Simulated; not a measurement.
# As2H2 (quintet): inputs that go wrong

2 inputs are run for As2H2 (quintet) as typed; the log has to tell whether the result can be used and what must change.

Method: the settings change from run to run; program: unnamed code, Gaussian basis.

20 further runs of the same task are left out: 6 that didn't finish, 14 set aside as unsound or not needed. Runs told in other sessions of the task aren't counted.

### Step 1. The system

The geometry is a PBE0/def2-TZVP stationary point (not a proven minimum) of the parent state, kept for this charge and spin. No spin-orbit coupling is included. The filled d shell of As may be among the frozen orbitals whatever the setting's name suggests.

4 atoms, charge 0, spin multiplicity 5.

Atoms are counted from 1 here; the program's logs count them from 0.

Bond lengths: As1–As2 2.411 Å, As1–H3 1.530 Å, As2–H4 1.530 Å. Angles: As2–As1–H3 92.6°, As1–As2–H4 92.6°.

### Step 2. Try 1

File in.yaml:

```yaml
crystal:
  periodic: [false, false, false]
  atoms:
    - {symbol: As, position_ang: [0.014278, -0.034459, 1.204926]}
    - {symbol: As, position_ang: [0.014281, 0.034458, -1.204926]}
    - {symbol: H, position_ang: [-1.061382, 1.049446, 1.305639]}
    - {symbol: H, position_ang: [-1.061448, -1.049378, -1.305639]}
basis:
  gaussian: {orbitals: "6-31G*"}
magnetization: {spin_polarized: false, initial_magnetization: 4}
correlation: {active_space: {window: {electrons: 6, orbitals: 6}, states: [{multiplicity: 5, weights: [1, 1]}], root: 2}}
```

Launch:

```console
> dft run in.yaml --threads 1 --pin off --events-out ev --progress --plain --max-ram 2393MiB
```

Output:

```text
Error: the active space averages no state 2, counted from zero
```

Wall time 0.03 s (1 thread of Intel Xeon Platinum 8488C, shared host).

Diagnosis: The run was refused. The root asked for lies beyond the states averaged. Cure: average more states or name a lower root.

### Step 3. Try 2

File in.yaml:

```yaml
crystal:
  periodic: [false, false, false]
  atoms:
    - {symbol: As, position_ang: [0.014278, -0.034459, 1.204926]}
    - {symbol: As, position_ang: [0.014281, 0.034458, -1.204926]}
    - {symbol: H, position_ang: [-1.061382, 1.049446, 1.305639]}
    - {symbol: H, position_ang: [-1.061448, -1.049378, -1.305639]}
basis:
  gaussian: {orbitals: cc-pVDZ, fitting: {mean_field: def2-universal-jkfit}}
magnetization: {spin_polarized: false, initial_magnetization: 12}
correlation: {method: ccsd_t, electrons: valence, diis_vectors: 4}
scf: {omitted_lower_state_checks: [cluster_reference]}
output: {forces: true}
```

Launched as before.

Output:

```text
Functional definition: HF
  name "HF"
  cite "Fock, Z. Phys. 61, 126 (1930) doi:10.1007/BF01340294"
  parent pbe
  exchange = exact_x
  correlation = 0
these checks for a lower state are left out or cut short: cluster_reference
568 factors; integrals over basis functions are off by at most 3.9e-1 eV
mean field evaluation 1: about -121564.8508 eV, gradient 2.1e1 eV
mean field evaluation 2: about -121568.7023 eV, gradient 7.9e0 eV
mean field evaluation 4: about -121569.0513 eV, gradient 7.0e-1 eV
mean field evaluation 8: about -121569.2171 eV, gradient 1.6e-1 eV
mean field evaluation 16: about -121569.2235 eV, gradient 3.2e-3 eV
mean field evaluation 32: about -121568.3421 eV, gradient 6.6e0 eV
mean field evaluation 64: about -121569.2235 eV, gradient 1.1e-2 eV
mean field evaluation 96: about -121569.2226 eV, gradient 1.0e-1 eV
mean field -121569.47269365 eV, -4467.5957187433 hartree, gradient 7.6e-6 eV, S^2 42.000000; 12 other end points of the search recorded, 0 dependent functions left out
18 core orbitals not correlated: weight in the atoms' cores, before any rotation towards them, 1.000 or more for the frozen orbitals, at most 0.000 for the correlated occupied ones
reference -121569.47269365 eV, -4467.5957187433 hartree; 22, 10 occupied and 24, 36 virtual orbitals, 568 factors
second order -2.13463360 eV of doubles, -0.06228736 eV of singles
cycle   1  -2.47623180 eV  change   -2.8e-1 eV  update   4.8e-2
cycle   2  -2.59605836 eV  change   -1.2e-1 eV  update   2.0e-2
cycle   3  -2.60026250 eV  change   -4.2e-3 eV  update   1.0e-2
cycle   4  -2.60201672 eV  change   -1.8e-3 eV  update   6.3e-3
cycle   5  -2.60343403 eV  change   -1.4e-3 eV  update   3.5e-3
cycle   6  -2.60423735 eV  change   -8.0e-4 eV  update   1.6e-3
cycle   7  -2.60424851 eV  change   -1.1e-5 eV  update   1.0e-3
cycle   8  -2.60429886 eV  change   -5.0e-5 eV  update   5.7e-4
cycle   9  -2.60404720 eV  change    2.5e-4 eV  update   3.5e-4
cycle  10  -2.60411138 eV  change   -6.4e-5 eV  update   2.2e-4
cycle  11  -2.60407901 eV  change    3.2e-5 eV  update   1.2e-4
cycle  12  -2.60410996 eV  change   -3.1e-5 eV  update   6.3e-5
cycle  13  -2.60410661 eV  change    3.3e-6 eV  update   3.5e-5
cycle  14  -2.60409926 eV  change    7.3e-6 eV  update   2.4e-5
cycle  15  -2.60409307 eV  change    6.2e-6 eV  update   1.5e-5
cycle  16  -2.60409095 eV  change    2.1e-6 eV  update   1.0e-5
cycle  17  -2.60409021 eV  change    7.4e-7 eV  update   6.7e-6
cycle  18  -2.60408944 eV  change    7.7e-7 eV  update   4.7e-6
cycle  19  -2.60408870 eV  change    7.4e-7 eV  update   3.4e-6
cycle  20  -2.60408839 eV  change    3.1e-7 eV  update   2.3e-6
cycle  21  -2.60408846 eV  change   -7.3e-8 eV  update   1.5e-6
cycle  22  -2.60408845 eV  change    1.6e-8 eV  update   8.8e-7
cycle  23  -2.60408842 eV  change    3.2e-8 eV  update   5.7e-7
cycle  24  -2.60408847 eV  change   -5.2e-8 eV  update   3.9e-7
cycle  25  -2.60408854 eV  change   -6.7e-8 eV  update   2.4e-7
cycle  26  -2.60408860 eV  change   -7.0e-8 eV  update   1.5e-7
cycle  27  -2.60408862 eV  change   -1.8e-8 eV  update   9.7e-8
cycle  28  -2.60408864 eV  change   -2.0e-8 eV  update   6.6e-8
perturbative correction -0.05539123 eV, -0.0020355902 hartree
the calculation of the forces begins
Total energy: -121572.13217352 eV, -4467.6934528260 hartree
Atom 0 at     0.014278    -0.034459     1.204926 Å, force     6.866460    -5.163796     4.922029 eV/Å
Atom 1 at     0.014281     0.034458    -1.204926 Å, force     6.866792     5.163357    -4.922025 eV/Å
Atom 2 at    -1.061382     1.049446     1.305639 Å, force    -6.866430     6.168874     1.907652 eV/Å
Atom 3 at    -1.061448    -1.049378    -1.305639 Å, force    -6.866822    -6.168435    -1.907656 eV/Å
Dipole moment:     0.414866    -0.000013     0.000000 e Å
Checks for a lower state left out: cluster_reference
```

Wall time 29 s (1 thread of Intel Xeon Platinum 8488C, shared host); peak memory 0.28 GiB.

**Diagnosis.** The run converged, which proves nothing about the input. Far too many unpaired electrons are asked for. Its energy belongs to the state of multiplicity 13, not to the quintet that was meant. Cure: set initial_magnetization to that of the wanted state.

### Step 4. How the runs ended

```csv
try,level,ended,cause,time
1,"CASSCF(6,6)/6-31G*",refused,the root asked for lies beyond the states averaged,0.03 s
2,CCSD(T) on ROHF/cc-pVDZ,converged,far too many unpaired electrons are asked for,29 s
```

1 refused, 1 converged. The input that converges on a wrong geometry or spin is the dangerous one: no error points at it, so geometry and ⟨S²⟩ have to be checked.
